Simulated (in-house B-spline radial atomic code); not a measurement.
# Co⁴⁺: highest level by several methods

In exact Kohn-Sham theory the highest occupied level equals minus the energy to remove an electron. How near do common methods come for Co⁴⁺?

The numbers are computed with in-house B-spline radial atomic code version 1 (scalar-relativistic (X2C), several functionals, spin-polarised; spherical all-electron atom at the radial basis limit), except any that are marked as measured or tabulated.

### Step 1. The system

- element: cobalt (Z = 27)
- charge: +4
- electrons: 23
- configuration: [Ar] 3d5
- nucleus: Fermi, rms radius 3.788 fm

Outer shells as boxes (Hund's rule):

[Ar] 3d5
```
[Ar] core
3d [↑ ][↑ ][↑ ][↑ ][↑ ]
```

Where spins are not typed, each open shell is filled with up spins first.

### Step 2. exchange-only LDA

Settings, as recorded:

```ini
Z = 27
electrons = 23.0
configuration = [Ar] 3d5
hamiltonian = x2c
method = lda,
spin_polarised = True
nucleus = fermi
rms_radius = 3.7875
mass_number = 59
atomic_mass = 58.933193524
speed_of_light = 137.035999084
```

From the run's result record (rounded, not every field):

```text
status: converged
scf [iteration, energy, orbital gradient]:
  - [1, -1368.50391839, 0.812]
  - [2, -1377.37875831, 0.685]
  - [3, -1383.95796193, 0.149]
  - [4, -1384.38581467, 0.0268]
  - [5, -1384.39353383, 0.0177]
  - [6, -1384.39924881, 0.00207]
  - [7, -1384.39932783, 0.000176]
  - [8, -1384.39932832, 1.69e-05]
  - [9, -1384.39932832, 6.2e-07]
  - [10, -1384.39932832, 1.01e-08]
energy [hartree]: {"total": -1384.39932832, "kinetic": 1405.99311222, "nuclear": -3274.40446296, "coulomb": 537.461817077, "xc": -53.4497946642}
orbitals [hartree, bohr; first row names the columns]:
  - ["name", "occ", "eps", "<r>", "<r^2>", "<1/r>", "r_max"]
  - ["1s up", 1.0, -280.34498, 0.055965, 0.0042248, 27.375, 0.03648]
  - ["1s down", 1.0, -280.34427, 0.055964, 0.0042246, 27.376, 0.03648]
  - ["2s up", 1.0, -35.218868, 0.25612, 0.077506, 5.8538, 0.21369]
  - ["2s down", 1.0, -35.086065, 0.25554, 0.077136, 5.8684, 0.21342]
  - ["2p up", 3.0, -30.513706, 0.22549, 0.062488, 5.6983, 0.17206]
  - ["2p down", 3.0, -30.411724, 0.22484, 0.062096, 5.7113, 0.17181]
  - ["3s up", 1.0, -5.981422, 0.76094, 0.66657, 1.8775, 0.66495]
  - ["3s down", 1.0, -5.7148881, 0.76512, 0.67437, 1.8643, 0.66634]
  - ["3p up", 3.0, -4.6273893, 0.79118, 0.73357, 1.7407, 0.67097]
  - ["3p down", 3.0, -4.3657606, 0.79784, 0.74698, 1.7246, 0.6732]
  - ["3d up", 5.0, -2.4615768, 0.87234, 0.94115, 1.4607, 0.63429]
sum_r [bohr^k]: {"-1": 122.1436, "1": 12.6294, "2": 11.0252}
radius_at_0.001 [bohr]: 2.473
radius_enclosing [bohr]: {"0.5": 0.4675, "0.9": 1.106, "0.99": 1.774}
slater [hartree]:
  F0(3p up,3p up): 1.141
  F2(3p up,3p up): 0.57181
  F0(3p up,3p down): 1.1365
  F2(3p up,3p down): 0.56929
  F0(3p up,3d up): 1.0903
  F2(3p up,3d up): 0.5234
  G1(3p up,3d up): 0.64312
  G3(3p up,3d up): 0.39462
  F0(3p down,3p down): 1.1319
  F2(3p down,3p down): 0.56683
  F0(3p down,3d up): 1.0861
  F2(3p down,3d up): 0.52143
  F0(3d up,3d up): 1.0512
  F2(3d up,3d up): 0.49905
  F4(3d up,3d up): 0.31302
```

It took 0.13 s on 1 thread, shared host.

radius_at_0.001 is where the density falls to 0.001 electrons per bohr³.

Radial density 4πr²n(r) and radial functions P(r) = rR(r):

```tsv
r (bohr)	4πr²n	3p down	3d up
0.00365	2.266	0.0034	0.0000
0.00520	4.066	0.0065	0.0000
0.00741	7.065	0.0124	0.0001
0.0106	11.77	0.0238	0.0002
0.0150	18.07	0.0440	0.0007
0.0214	25.45	0.0809	0.0018
0.0305	31.30	0.1435	0.0047
0.0435	32.36	0.2426	0.0121
0.0620	28.33	0.3809	0.0300
0.0884	25.66	0.5369	0.0704
0.126	31.07	0.6378	0.1533
0.180	36.65	0.5535	0.3052
0.256	28.14	0.1680	0.5348
0.365	15.49	-0.4773	0.8099
0.520	16.13	-1.0581	1.0195
0.740	17.07	-1.1890	1.0335
1.06	8.749	-0.8325	0.8180
1.50	2.183	-0.3699	0.4919
2.14	0.2431	-0.0890	0.1965
3.05	0.01018	-0.0095	0.0440
```

Clear maxima of the radial density (full grid of the record): 0.036, 0.18, 0.62 bohr.

X-ray form factor of the spherical density:

```tsv
sinθ/λ (1/Å)	f (electrons)
0	23.000
0.1	22.213
0.2	20.133
0.3	17.399
0.4	14.641
0.6	10.376
0.8	7.998
1	6.750
1.4	5.266
1.8	3.991
2.5	2.376
4	1.263
6	0.858
```

### Step 3. RPBE, a GGA

Changes to the settings of step 2:

```diff
@@ -4,3 +4,3 @@
 hamiltonian = x2c
-method = lda,
+method = rpbe,pbe
 spin_polarised = True
```

Main fields:

```text
status: converged
iterations: 10
energy [hartree]: {"total": -1389.14979539, "kinetic": 1410.02110511, "nuclear": -3279.1601501, "coulomb": 538.284174213, "xc": -58.2949246041}
orbitals [hartree, bohr; first row names the columns]:
  - ["name", "occ", "eps", "<r>"]
  - ["1s up", 1.0, -281.09179, 0.055858]
  - ["1s down", 1.0, -281.09256, 0.055858]
  - ["2s up", 1.0, -35.367314, 0.25543]
  - ["2s down", 1.0, -35.251864, 0.2548]
  - ["2p up", 3.0, -30.600944, 0.22518]
  - ["2p down", 3.0, -30.514726, 0.2245]
  - ["3s up", 1.0, -6.0646335, 0.75871]
  - ["3s down", 1.0, -5.8192927, 0.76294]
  - ["3p up", 3.0, -4.6916921, 0.78928]
  - ["3p down", 3.0, -4.4498956, 0.79658]
  - ["3d up", 5.0, -2.5070016, 0.86914]
sum_r [bohr^k]: {"-1": 122.3245, "1": 12.5959, "2": 10.94907}
```

It took 0.16 s on 1 thread, shared host.

### Step 4. B3LYP, a global hybrid

Changes to the settings of step 3:

```diff
@@ -4,3 +4,3 @@
 hamiltonian = x2c
-method = rpbe,pbe
+method = b3lyp
 spin_polarised = True
```

Main fields:

```text
status: converged
iterations: 10
energy [hartree]: {"total": -1389.21912028, "kinetic": 1409.89950359, "nuclear": -3279.16626014, "coulomb": 538.417178018, "exact_exchange": -11.4536988727, "xc": -46.9158428772}
orbitals [hartree, bohr; first row names the columns]:
  - ["name", "occ", "eps", "<r>"]
  - ["1s up", 1.0, -282.49827, 0.055868]
  - ["1s down", 1.0, -282.49821, 0.055867]
  - ["2s up", 1.0, -35.880299, 0.25534]
  - ["2s down", 1.0, -35.750682, 0.25471]
  - ["2p up", 3.0, -31.040899, 0.22515]
  - ["2p down", 3.0, -30.933157, 0.22439]
  - ["3s up", 1.0, -6.2662616, 0.75858]
  - ["3s down", 1.0, -5.9811996, 0.76364]
  - ["3p up", 3.0, -4.8589123, 0.78893]
  - ["3p down", 3.0, -4.5578609, 0.79795]
  - ["3d up", 5.0, -2.6091264, 0.86721]
sum_r [bohr^k]: {"-1": 122.3239, "1": 12.58933, "2": 10.92922}
```

It took 0.21 s on 1 thread, shared host.

### Step 5. SCAN, a meta-GGA

Changes to the settings of step 4:

```diff
@@ -4,3 +4,3 @@
 hamiltonian = x2c
-method = b3lyp
+method = scan,scan
 spin_polarised = True
```

Main fields:

```text
status: converged
iterations: 8
energy [hartree]: {"total": -1389.32852596, "kinetic": 1410.17187843, "nuclear": -3279.6071973, "coulomb": 538.615249146, "xc": -58.5084562432}
orbitals [hartree, bohr; first row names the columns]:
  - ["name", "occ", "eps", "<r>"]
  - ["1s up", 1.0, -281.99582, 0.055883]
  - ["1s down", 1.0, -281.99606, 0.055883]
  - ["2s up", 1.0, -35.750333, 0.2551]
  - ["2s down", 1.0, -35.587577, 0.25427]
  - ["2p up", 3.0, -30.874946, 0.22518]
  - ["2p down", 3.0, -30.753994, 0.22427]
  - ["3s up", 1.0, -6.226648, 0.75763]
  - ["3s down", 1.0, -5.9078339, 0.76422]
  - ["3p up", 3.0, -4.798841, 0.78816]
  - ["3p down", 3.0, -4.483712, 0.79748]
  - ["3d up", 5.0, -2.5347952, 0.86495]
sum_r [bohr^k]: {"-1": 122.3399, "1": 12.57298, "2": 10.88099}
```

It took 0.42 s on 1 thread, shared host.

Meta-GGA runs start from a PBE run whose iterations are not counted.

### Step 6. HSE06, a range-separated hybrid

Changes to the settings of step 5:

```diff
@@ -4,3 +4,3 @@
 hamiltonian = x2c
-method = scan,scan
+method = hse06
 spin_polarised = True
```

Main fields:

```text
status: converged
iterations: 10
energy [hartree]: {"total": -1388.99911318, "kinetic": 1409.83889375, "nuclear": -3279.04421029, "coulomb": 538.359722732, "exact_exchange": -13.9630660083, "xc": -44.190453361}
orbitals [hartree, bohr; first row names the columns]:
  - ["name", "occ", "eps", "<r>"]
  - ["1s up", 1.0, -282.80863, 0.055856]
  - ["1s down", 1.0, -282.80934, 0.055855]
  - ["2s up", 1.0, -35.990352, 0.25514]
  - ["2s down", 1.0, -35.858425, 0.25452]
  - ["2p up", 3.0, -31.109375, 0.22513]
  - ["2p down", 3.0, -30.998007, 0.22435]
  - ["3s up", 1.0, -6.3131411, 0.75837]
  - ["3s down", 1.0, -6.0081236, 0.76287]
  - ["3p up", 3.0, -4.8899084, 0.78901]
  - ["3p down", 3.0, -4.5633332, 0.79717]
  - ["3d up", 5.0, -2.617151, 0.867]
sum_r [bohr^k]: {"-1": 122.3198, "1": 12.58457, "2": 10.90994}
```

Wall time 0.38 s (1 thread, shared host).

### Step 7. r2SCAN, a meta-GGA

Changes to the settings of step 6:

```diff
@@ -4,3 +4,3 @@
 hamiltonian = x2c
-method = hse06
+method = r2scan
 spin_polarised = True
```

Main fields:

```text
status: converged
iterations: 8
energy [hartree]: {"total": -1389.1856247, "kinetic": 1410.01907661, "nuclear": -3279.34789224, "coulomb": 538.502451086, "xc": -58.3592601605}
orbitals [hartree, bohr; first row names the columns]:
  - ["name", "occ", "eps", "<r>"]
  - ["1s up", 1.0, -281.98687, 0.05588]
  - ["1s down", 1.0, -281.98812, 0.05588]
  - ["2s up", 1.0, -35.727991, 0.25509]
  - ["2s down", 1.0, -35.575895, 0.25433]
  - ["2p up", 3.0, -30.859788, 0.22516]
  - ["2p down", 3.0, -30.744681, 0.22432]
  - ["3s up", 1.0, -6.2188811, 0.75782]
  - ["3s down", 1.0, -5.905058, 0.76428]
  - ["3p up", 3.0, -4.795631, 0.78862]
  - ["3p down", 3.0, -4.4828484, 0.79756]
  - ["3d up", 5.0, -2.5362481, 0.86503]
sum_r [bohr^k]: {"-1": 122.3304, "1": 12.57538, "2": 10.8831}
```

It took 0.48 s on 1 thread, shared host.

### Step 8. Hartree-Fock

Changes to the settings of step 7:

```diff
@@ -4,3 +4,3 @@
 hamiltonian = x2c
-method = r2scan
+method = hf
 spin_polarised = True
```

Main fields:

```text
status: converged
iterations: 10
energy [hartree]: {"total": -1388.13098143, "kinetic": 1409.81140886, "nuclear": -3279.25701799, "coulomb": 538.650255534, "exact_exchange": -57.3356278327}
orbitals [hartree, bohr; first row names the columns]:
  - ["name", "occ", "eps", "<r>"]
  - ["1s up", 1.0, -288.07473, 0.055835]
  - ["1s down", 1.0, -288.07496, 0.055834]
  - ["2s up", 1.0, -37.893125, 0.25437]
  - ["2s down", 1.0, -37.694605, 0.25333]
  - ["2p up", 3.0, -32.658141, 0.22506]
  - ["2p down", 3.0, -32.462871, 0.22362]
  - ["3s up", 1.0, -7.0815012, 0.75742]
  - ["3s down", 1.0, -6.5674909, 0.76343]
  - ["3p up", 3.0, -5.5083513, 0.7878]
  - ["3p down", 3.0, -4.8896216, 0.80084]
  - ["3d up", 5.0, -2.9745969, 0.86053]
sum_r [bohr^k]: {"-1": 122.3266, "1": 12.55487, "2": 10.81565}
```

Run time: 0.25 s. Hardware: 1 thread, shared host.

### Step 9. OLYP, a GGA

Changes to the settings of step 8:

```diff
@@ -4,3 +4,3 @@
 hamiltonian = x2c
-method = hf
+method = optx,lyp
 spin_polarised = True
```

Main fields:

```text
status: converged
iterations: 10
energy [hartree]: {"total": -1389.52815449, "kinetic": 1410.39508182, "nuclear": -3280.29150538, "coulomb": 539.097049483, "xc": -58.7287804054}
orbitals [hartree, bohr; first row names the columns]:
  - ["name", "occ", "eps", "<r>"]
  - ["1s up", 1.0, -281.02095, 0.055877]
  - ["1s down", 1.0, -281.02119, 0.055877]
  - ["2s up", 1.0, -35.413201, 0.25545]
  - ["2s down", 1.0, -35.286511, 0.25463]
  - ["2p up", 3.0, -30.659167, 0.22514]
  - ["2p down", 3.0, -30.56574, 0.22429]
  - ["3s up", 1.0, -6.0827064, 0.75788]
  - ["3s down", 1.0, -5.8249933, 0.76293]
  - ["3p up", 3.0, -4.7110033, 0.78761]
  - ["3p down", 3.0, -4.4549489, 0.79677]
  - ["3d up", 5.0, -2.5251796, 0.86341]
sum_r [bohr^k]: {"-1": 122.3652, "1": 12.56113, "2": 10.87339}
```

Wall time 0.14 s (1 thread, shared host).

### Step 10. ωB97X, a range-separated hybrid

Changes to the settings of step 9:

```diff
@@ -4,3 +4,3 @@
 hamiltonian = x2c
-method = optx,lyp
+method = wb97x
 spin_polarised = True
```

Main fields:

```text
status: converged
iterations: 10
energy [hartree]: {"total": -1389.25738169, "kinetic": 1410.19513054, "nuclear": -3279.71957202, "coulomb": 538.703020173, "exact_exchange": -12.2704036061, "xc": -46.165556774}
orbitals [hartree, bohr; first row names the columns]:
  - ["name", "occ", "eps", "<r>"]
  - ["1s up", 1.0, -282.34524, 0.055854]
  - ["1s down", 1.0, -282.34555, 0.055854]
  - ["2s up", 1.0, -35.906107, 0.25526]
  - ["2s down", 1.0, -35.784087, 0.25457]
  - ["2p up", 3.0, -31.067893, 0.22515]
  - ["2p down", 3.0, -30.968953, 0.22436]
  - ["3s up", 1.0, -6.3590199, 0.75861]
  - ["3s down", 1.0, -6.0861925, 0.76424]
  - ["3p up", 3.0, -4.9543939, 0.78893]
  - ["3p down", 3.0, -4.663223, 0.7979]
  - ["3d up", 5.0, -2.7060939, 0.86219]
sum_r [bohr^k]: {"-1": 122.345, "1": 12.56436, "2": 10.85566}
```

It took 0.41 s on 1 thread, shared host.

### Step 11. B97-1, a global hybrid

Changes to the settings of step 10:

```diff
@@ -4,3 +4,3 @@
 hamiltonian = x2c
-method = wb97x
+method = b97_1
 spin_polarised = True
```

Main fields:

```text
status: converged
iterations: 10
energy [hartree]: {"total": -1389.11627735, "kinetic": 1409.84942776, "nuclear": -3279.25446818, "coulomb": 538.56825857, "exact_exchange": -12.0295524282, "xc": -46.2499430654}
orbitals [hartree, bohr; first row names the columns]:
  - ["name", "occ", "eps", "<r>"]
  - ["1s up", 1.0, -282.51712, 0.055863]
  - ["1s down", 1.0, -282.51691, 0.055862]
  - ["2s up", 1.0, -35.905445, 0.25533]
  - ["2s down", 1.0, -35.77225, 0.25456]
  - ["2p up", 3.0, -31.047773, 0.22523]
  - ["2p down", 3.0, -30.938316, 0.22434]
  - ["3s up", 1.0, -6.270793, 0.75854]
  - ["3s down", 1.0, -5.9856354, 0.76426]
  - ["3p up", 3.0, -4.8599674, 0.78865]
  - ["3p down", 3.0, -4.5560329, 0.79924]
  - ["3d up", 5.0, -2.6075818, 0.86393]
sum_r [bohr^k]: {"-1": 122.3272, "1": 12.57648, "2": 10.8934}
```

Run time: 0.2 s. Hardware: 1 thread, shared host.

### Step 12. The ladder

| method | rung | total energy (hartree) | −ε highest (eV) | −ε less tabulated (eV) |
| --- | --- | --- | --- | --- |
| exchange-only LDA | LDA | -1384.3993 | 66.983 (3d up) | -12.517 |
| RPBE | GGA | -1389.1498 | 68.219 (3d up) | -11.281 |
| OLYP | GGA | -1389.5282 | 68.714 (3d up) | -10.786 |
| SCAN | meta-GGA | -1389.3285 | 68.975 (3d up) | -10.525 |
| r2SCAN | meta-GGA | -1389.1856 | 69.015 (3d up) | -10.485 |
| B3LYP | global hybrid | -1389.2191 | 70.998 (3d up) | -8.502 |
| B97-1 | global hybrid | -1389.1163 | 70.956 (3d up) | -8.544 |
| HSE06 | range-separated hybrid | -1388.9991 | 71.216 (3d up) | -8.284 |
| ωB97X | range-separated hybrid | -1389.2574 | 73.637 (3d up) | -5.863 |
| Hartree-Fock | Hartree-Fock | -1388.1310 | 80.943 (3d up) | +1.443 |

What this shows: Tables give 79.5 ± 0.2 eV (semi-empirical; NIST Atomic Spectra Database) for the ionisation energy. Hartree-Fock misses by +1.443 eV, the least, and exchange-only LDA by -12.517 eV (16 %), the most. Mean absolute error by rung: LDA 12.52 eV, GGA 11.03 eV, meta-GGA 10.50 eV, global hybrid 8.52 eV, range-separated hybrid 7.07 eV, Hartree-Fock 1.44 eV. The semilocal levels all lie too high, since self-interaction spoils the long-range potential; for them −ε is no ionisation energy.

Cost against accuracy (CPU time on one thread of a shared host; * marks runs that also wrote radial tables):

| method | CPU time | miss (eV) |
| --- | --- | --- |
| exchange-only LDA* | 0.13 s | -12.517 |
| OLYP | 0.14 s | -10.786 |
| RPBE* | 0.16 s | -11.281 |
| Hartree-Fock | 0.16 s | +1.443 |
| B3LYP | 0.2 s | -8.502 |
| B97-1 | 0.2 s | -8.544 |
| SCAN | 0.24 s | -10.525 |
| r2SCAN | 0.24 s | -10.485 |
| HSE06 | 0.38 s | -8.284 |
| ωB97X | 0.41 s | -5.863 |
